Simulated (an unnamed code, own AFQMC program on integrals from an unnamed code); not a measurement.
# The zirconium atom (triplet): quantum Monte Carlo beside coupled cluster, def2-SVP, part 2 of 2

unnamed code, Gaussian basis, and an in-house AFQMC program on its integrals; all values are calculated; def2-SVP, frozen cores. The steps go on from the part before.

### Step 10. CCSDT(Q) on UHF

in.yaml reads:

```yaml
crystal:
  periodic: [false, false, false]
  atoms:
    - {symbol: Zr, position_ang: [0.000000, 0.000000, 0.000000]}
basis:
  gaussian: {orbitals: def2-SVP}
magnetization: {spin_polarized: true, initial_magnetization: 2}
correlation: {method: ccsdt_q, electrons: outside_noble_gas}
```

The run is started by

```bash
$ dft run in.yaml --threads 1 --pin off --events-out ev --progress --plain --max-ram 24576MiB --backend cuda --devices 0, --max-vram 18GiB
```

The program printed (excerpt; [...] marks lines left out):

```text
Functional definition: HF
  name "HF"
  cite "Fock, Z. Phys. 61, 126 (1930) doi:10.1007/BF01340294"
  parent pbe
[...]
288 factors; integrals over basis functions are off by at most 2.2e-8 eV
[...]
mean field -1263.47082155 eV, -46.4316962806 hartree, gradient 2.3e-6 eV, S^2 2.014694; 29 other end points of the search recorded, 0 dependent functions left out
determinant -1263.47082155 eV, -46.4316962806 hartree, with singles and doubles -1264.75123222 eV, -46.4787505048 hartree
determinant -1263.27893713 eV, -46.4246446583 hartree, with singles and doubles -1264.63656299 eV, -46.4745364884 hartree
determinant -1262.90482604 eV, -46.4108963294 hartree, with singles and doubles -1264.21572166 eV, -46.4590708546 hartree
determinant -1262.39675953 eV, -46.3922252296 hartree, with singles and doubles -1263.53475755 eV, -46.4340458854 hartree
[...]
determinant -1260.40949371 eV, -46.3191945577 hartree, with singles and doubles -1261.25047743 eV, -46.3501001393 hartree
determinant -1263.47082155 eV, -46.4316962806 hartree, with singles and doubles -1264.75267077 eV, -46.4788033708 hartree
determinant -1263.27893713 eV, -46.4246446583 hartree, with singles and doubles -1264.64918198 eV, -46.4750002279 hartree
determinant -1262.90482604 eV, -46.4108963294 hartree, with singles and doubles -1264.23960645 eV, -46.4599486046 hartree
4 core orbitals not correlated: weight in the atoms' cores, before any rotation towards them, 0.999 or more for the frozen orbitals, at most 0.000 for the correlated occupied ones
reference -1263.47082155 eV, -46.4316962806 hartree; 3, 1 occupied and 24, 26 virtual orbitals, 288 factors
second order -0.93965810 eV of doubles, -0.00000000 eV of singles
cycle   1  -1.14927583 eV  change   -2.1e-1 eV  update   6.7e-2
[...]
cycle   6  -1.35408860 eV  change    1.3e-8 eV  update   5.0e-7
perturbative correction -0.00140210 eV, -0.0000515262 hartree
Total energy: -1264.82631225 eV, -46.4815096451 hartree
```

Run time: 17 s. Hardware: 1 × NVIDIA H100 80GB HBM3 with 1 thread of AMD EPYC 7R13 (Zen 3), shared host; peak host memory 1.6 GiB.

From the report: ⟨S²⟩ of the determinant 2.015 (pure triplet: 2.00); correlation -1.3555 eV; T1 0.024; largest double amplitude 0.10.

### Step 11. wB97M-V (unrestricted)

in.yaml: that of step 10 with these lines changed.

```diff
@@ -7,2 +7,3 @@
 magnetization: {spin_polarized: true, initial_magnetization: 2}
-correlation: {method: ccsdt_q, electrons: outside_noble_gas}
+hamiltonian: {xc: {name: wB97M-V}}
+output: {orbitals: {seedname: orbitals}}
```

The run is started by

```bash
$ dft run in.yaml --threads 1 --pin off --events-out ev --progress --plain --max-ram 8192MiB --backend cpu
```

The program printed (excerpt; [...] marks lines left out):

```text
Functional definition: wB97M-V
  name "wB97M-V"
  cite "Mardirossian & Head-Gordon, J. Chem. Phys. 144, 214110 (2016) doi:10.1063/1.4952647"
  cite "Becke, J. Chem. Phys. 107, 8554 (1997) doi:10.1063/1.475007"
  cite "Vydrov & Van Voorhis, J. Chem. Phys. 133, 244103 (2010) doi:10.1063/1.3521275"
  # Of w^i u^j: cxij and so on, Table III.
[...]
  gx(w, u) = 1 - cx + cx01*u + cx10*w
  gss(w, u) = css00 + css04*u^4 + css10*w + css20*w^2 + css43*w^4*u^3
  gos(w, u) = cos00 + cos10*w + (cos20 + cos21*u)*w^2 + (cos60 + cos61*u)*w^6
[...]
      + integral(e_c_pw_mod_opposite_spin*gos(b97_w_opposite, b97_u_opposite)) + vv10(b, c)
307 factors; their error is unknown
77 factors; integrals over basis functions are off by at most 9.0e-5 eV
[...]
mean field -1273.62238863 eV, -46.8047594900 hartree, gradient 1.6e-5 eV, S^2 2.002341; 6 other end points of the search recorded, 0 dependent functions left out
reference -1273.62241696 eV, -46.8047605309 hartree; 7, 5 occupied and 24, 26 virtual orbitals, 307 factors
Total energy: -1273.62241696 eV, -46.8047605309 hartree
```

Run time: 11 s. Hardware: 1 thread of AMD EPYC 7R13 (Zen 3), shared host; peak memory 1.6 GiB.

From the report: ⟨S²⟩ of the determinant 2.002 (pure triplet: 2.00).

### Step 12. B2PLYP (unrestricted)

in.yaml: that of step 11 with these lines changed.

```diff
@@ -7,3 +7,3 @@
 magnetization: {spin_polarized: true, initial_magnetization: 2}
-hamiltonian: {xc: {name: wB97M-V}}
-output: {orbitals: {seedname: orbitals}}
+hamiltonian: {xc: {name: B2PLYP}}
+correlation: {electrons: outside_noble_gas}
```

The command is unchanged.

The program printed (excerpt; [...] marks lines left out):

```text
Functional definition: B2PLYP
  name "B2PLYP"
  cite "Grimme, J. Chem. Phys. 124, 034108 (2006) doi:10.1063/1.2148954"
  cite "Becke, Phys. Rev. A 38, 3098 (1988) doi:10.1103/PhysRevA.38.3098"
  cite "Lee, Yang & Parr, Phys. Rev. B 37, 785 (1988) doi:10.1103/PhysRevB.37.785"
[...]
213 factors; integrals over basis functions are off by at most 1.7e-4 eV
[...]
mean field -1271.23727222 eV, -46.7171080785 hartree, gradient 1.7e-6 eV, S^2 2.005248; 4 other end points of the search recorded, 0 dependent functions left out
4 core orbitals not correlated: weight in the atoms' cores, before any rotation towards them, 1.000 or more for the frozen orbitals, at most 0.000 for the correlated occupied ones
reference -1271.23735903 eV, -46.7171112686 hartree; 3, 1 occupied and 24, 26 virtual orbitals, 213 factors
second order -1.28390801 eV of doubles, -0.00000000 eV of singles
Total energy: -1271.58401419 eV, -46.7298506109 hartree
```

Wall time 1.6 s (1 thread of AMD EPYC 7R13 (Zen 3), shared host); peak memory 1.6 GiB.

From the report: ⟨S²⟩ of the determinant 2.005 (pure triplet: 2.00).

### Step 13. Phaseless AFQMC, CISD trial on UHF

It reads the integrals that the CCSD(T) run on this determinant wrote.

The run is started by

```bash
$ afqmc ham --method phaseless --trial cisd --walkers 4000 --populations 20 --least-time 60 --time-step 0.005 --steps-per-block 50 --equilibration-blocks 40 --max-blocks 4000 --target-error 7e-05 --factor-cut 1e-05 --start spin_pure --seed 2106 --release-times 0.24,0.5,1,1.5 --release-step 0.02 --release-every 3 --taylor-order 6
```

The program printed:

```text
orbitals 27  electrons 3 1  factors 195 of 213
reference energy -46.43169639 Eh
CCSD correlation -0.04710594 Eh in 12 cycles, weight of the determinant in the CISD state 0.9169
energy of the start -46.478785 Eh
 block  time / (1/Eh)  mean weight  energy / Eh
     1     0.250  1.0000  -46.478795
     2     0.500  1.0000  -46.478900
     3     0.750  0.9999  -46.479033
     4     1.000  0.9999  -46.479174
     5     1.250  1.0000  -46.479317
     6     1.500  1.0001  -46.479441
     7     1.750  0.9999  -46.479593
     8     2.000  1.0000  -46.479707
     9     2.250  1.0000  -46.479808
    10     2.500  1.0000  -46.479899
    11     2.750  1.0001  -46.479996
    13     3.250  1.0000  -46.480029
    15     3.750  1.0000  -46.480199
    17     4.250  1.0000  -46.480370
    19     4.750  1.0000  -46.480521
    21     5.250  1.0000  -46.480525
    23     5.750  1.0000  -46.480584
    25     6.250  1.0001  -46.480676
    27     6.750  1.0001  -46.480885
    29     7.250  0.9998  -46.480792
    31     7.750  1.0000  -46.480929
    33     8.250  1.0000  -46.480831
    35     8.750  0.9999  -46.480849
    37     9.250  1.0001  -46.480837
    39     9.750  1.0000  -46.480777
    41    10.250  1.0000  -46.480752
    43    10.750  1.0000  -46.480615
    45    11.250  1.0000  -46.480948
    47    11.750  1.0000  -46.480755
    49    12.250  0.9998  -46.480599
    51    12.750  1.0001  -46.480766
    53    13.250  1.0001  -46.480540
    55    13.750  1.0001  -46.480572
    57    14.250  0.9999  -46.480620
    59    14.750  1.0001  -46.480610
    61    15.250  0.9999  -46.480759
    63    15.750  0.9999  -46.480675
    65    16.250  0.9998  -46.481158
    67    16.750  0.9998  -46.480778
    69    17.250  1.0001  -46.480964
    71    17.750  1.0002  -46.480809
    73    18.250  1.0000  -46.481066
    75    18.750  0.9995  -46.480802
    77    19.250  1.0000  -46.480913
    79    19.750  1.0000  -46.481070
    81    20.250  0.9997  -46.480837
    83    20.750  1.0001  -46.480618
    85    21.250  1.0000  -46.480751
    87    21.750  1.0002  -46.480585
    89    22.250  1.0001  -46.480520
error from the spread of 20 populations
released: time / (1/Eh)  energy / Eh  error  mean overlap
  0.24  -46.480811  0.000045  0.9999
  0.50  -46.480893  0.000040  1.0007
  1.00  -46.481003  0.000049  0.9999
  1.50  -46.481074  0.000039  0.9967
energy -46.480745 +/- 0.000039 Eh
```

Energy -1264.8055 ± 0.0011 eV. Caveats: constraint bias not in the error.

### Step 14. Phaseless AFQMC, single-determinant trial on UHF

It reads the integrals that the CCSD(T) run on this determinant wrote.

The run is started by

```bash
$ afqmc ham --method phaseless --trial hf --walkers 4000 --populations 20 --least-time 40 --time-step 0.005 --steps-per-block 20 --equilibration-blocks 160 --max-blocks 4000 --target-error 0.00036 --factor-cut 1e-05 --start spin_pure --seed 4856 --taylor-order 6
```

The program printed:

```text
orbitals 27  electrons 3 1  factors 195 of 213
reference energy -46.43169639 Eh
CCSD correlation -0.04710594 Eh in 12 cycles, weight of the determinant in the CISD state 0.9169
energy of the start -46.431764 Eh
 block  time / (1/Eh)  mean weight  energy / Eh
     1     0.100  1.0001  -46.435802
     2     0.200  1.0000  -46.439448
     3     0.300  1.0001  -46.442680
     4     0.400  1.0002  -46.445538
     5     0.500  1.0001  -46.447993
     6     0.600  1.0001  -46.450245
     7     0.700  1.0001  -46.452252
     8     0.800  1.0002  -46.454109
     9     0.900  1.0001  -46.455643
    10     1.000  1.0001  -46.457308
    17     1.700  0.9999  -46.464999
    25     2.500  1.0000  -46.470185
    33     3.300  1.0000  -46.472829
    41     4.100  1.0000  -46.474592
    49     4.900  0.9999  -46.476028
    57     5.700  1.0001  -46.477399
    65     6.500  1.0000  -46.477046
    73     7.300  0.9998  -46.477817
    81     8.100  0.9998  -46.479856
    89     8.900  0.9999  -46.479966
    97     9.700  1.0000  -46.477704
   105    10.500  0.9998  -46.479625
   113    11.300  1.0000  -46.481112
   121    12.100  1.0000  -46.477737
   129    12.900  0.9999  -46.477281
   137    13.700  0.9999  -46.477569
   145    14.500  0.9998  -46.477914
   153    15.300  1.0000  -46.477294
   161    16.100  1.0000  -46.476424
   169    16.900  1.0001  -46.476179
   177    17.700  0.9997  -46.475658
   185    18.500  0.9999  -46.477656
   193    19.300  0.9999  -46.477746
   201    20.100  1.0001  -46.476188
   209    20.900  0.9997  -46.477512
   217    21.700  0.9999  -46.477724
   225    22.500  1.0000  -46.477583
   233    23.300  1.0000  -46.476851
   241    24.100  0.9999  -46.476661
   249    24.900  1.0002  -46.476032
   257    25.700  0.9999  -46.475484
   265    26.500  1.0001  -46.474720
   273    27.300  1.0000  -46.476081
   281    28.100  0.9999  -46.476617
   289    28.900  1.0002  -46.476255
   297    29.700  0.9996  -46.474863
   305    30.500  0.9998  -46.475901
   313    31.300  1.0000  -46.478201
   321    32.100  1.0000  -46.476496
   329    32.900  0.9999  -46.477116
   337    33.700  1.0000  -46.474268
   345    34.500  1.0000  -46.475632
error from the spread of 20 populations
energy -46.476356 +/- 0.000359 Eh
```

Energy -1264.6861 ± 0.0098 eV. Caveats: constraint bias not in the error.

### Step 15. Free-projection AFQMC, CISD trial on UHF

It reads the integrals that the CCSD(T) run on this determinant wrote.

The run is started by

```bash
$ afqmc ham --method free --trial cisd --walkers 4000 --time-step 0.03 --max-blocks 4000 --target-error 0.00014 --factor-cut 1e-05 --seed 6400 --times 0,0.3,0.6,1.2,1.8,2.4,3.6,4.8,6 --taylor-order 8
```

The program printed:

```text
orbitals 27  electrons 3 1  factors 195 of 213
reference energy -46.43169639 Eh
CCSD correlation -0.04710594 Eh in 12 cycles, weight of the determinant in the CISD state 0.9169
repeat  energy at the last time / Eh  error
    10  -46.481306  0.000007
    20  -46.481280  0.000011
    30  -46.481295  0.000009
time / (1/Eh)  energy / Eh  error  mean overlap
  0.00  -46.478803  0.000001  1.0906
  0.30  -46.479475  0.000003  1.0902
  0.60  -46.479915  0.000004  1.0905
  1.20  -46.480440  0.000005  1.0902
  1.80  -46.480717  0.000008  1.0921
  2.40  -46.480900  0.000008  1.0922
  3.60  -46.481100  0.000011  1.0941
  4.80  -46.481218  0.000010  1.0925
  6.00  -46.481294  0.000009  1.0949
energy -46.481294 +/- 0.000009 Eh
```

Energy -1264.8204 ± 0.0002 eV. Caveats: remainder of the start not in the error.

### Step 16. All levels side by side

The full CI on restricted orbitals is not used as the yardstick for these unrestricted rows.

On the UHF determinant, counted from CCSDT(Q) (a yardstick, not exact):

```csv
level,energy (eV),from CCSDT(Q) (kJ/mol),statistical error (kJ/mol)
HF,-1263.4708,+130.8,
MP2,-1264.4104,+40.1,
CCSD,-1264.7526,+7.1,
CCSD(T),-1264.7976,+2.8,
CCSDT(Q),-1264.8263,0.0,
"Phaseless AFQMC, CISD trial, step 0.005, 4000 walkers",-1264.8055,+2.0,0.1
"Phaseless AFQMC, single-determinant trial, step 0.005, 4000 walkers",-1264.6861,+13.5,0.9
"Free-projection AFQMC, CISD trial, step 0.03, 4000 walkers",-1264.8204,+0.6,0.0
```

The functionals' totals stand on their own zeros and serve differences with other points: PBE -1275.870 eV; r2SCAN -1276.274 eV; PBE0 -1275.393 eV; B3LYP -1276.374 eV; wB97M-V -1273.622 eV; B2PLYP -1271.584 eV.

### Step 17. Summary of results

What follows sums up all 2 parts.

| quantity | value |
| --- | --- |
| CCSD(T) on UHF from CCSDT(Q) | +2.8 kJ/mol |
| Phaseless AFQMC, CISD trial on UHF from CCSDT(Q) | +2.0 ± 0.1 kJ/mol |
| Phaseless AFQMC, single-determinant trial on UHF from CCSDT(Q) | +13.5 ± 0.9 kJ/mol |
| Free-projection AFQMC, CISD trial on UHF from CCSDT(Q) | +0.6 ± 0.0 kJ/mol |

On UHF the phaseless walk with the CISD trial lies +2.0 kJ/mol from CCSDT(Q), 20 times its error bar. A single-determinant trial moves the result by +11.5 kJ/mol. Free projection has no constraint; at the last time it gives +0.6 ± 0.0 kJ/mol, and from a start that isn't spin pure other spins can mix in. Error bars are statistical and leave out the constraint, the time step and what remains of the start. Zr carries a core potential, and spin-orbit coupling is left out.
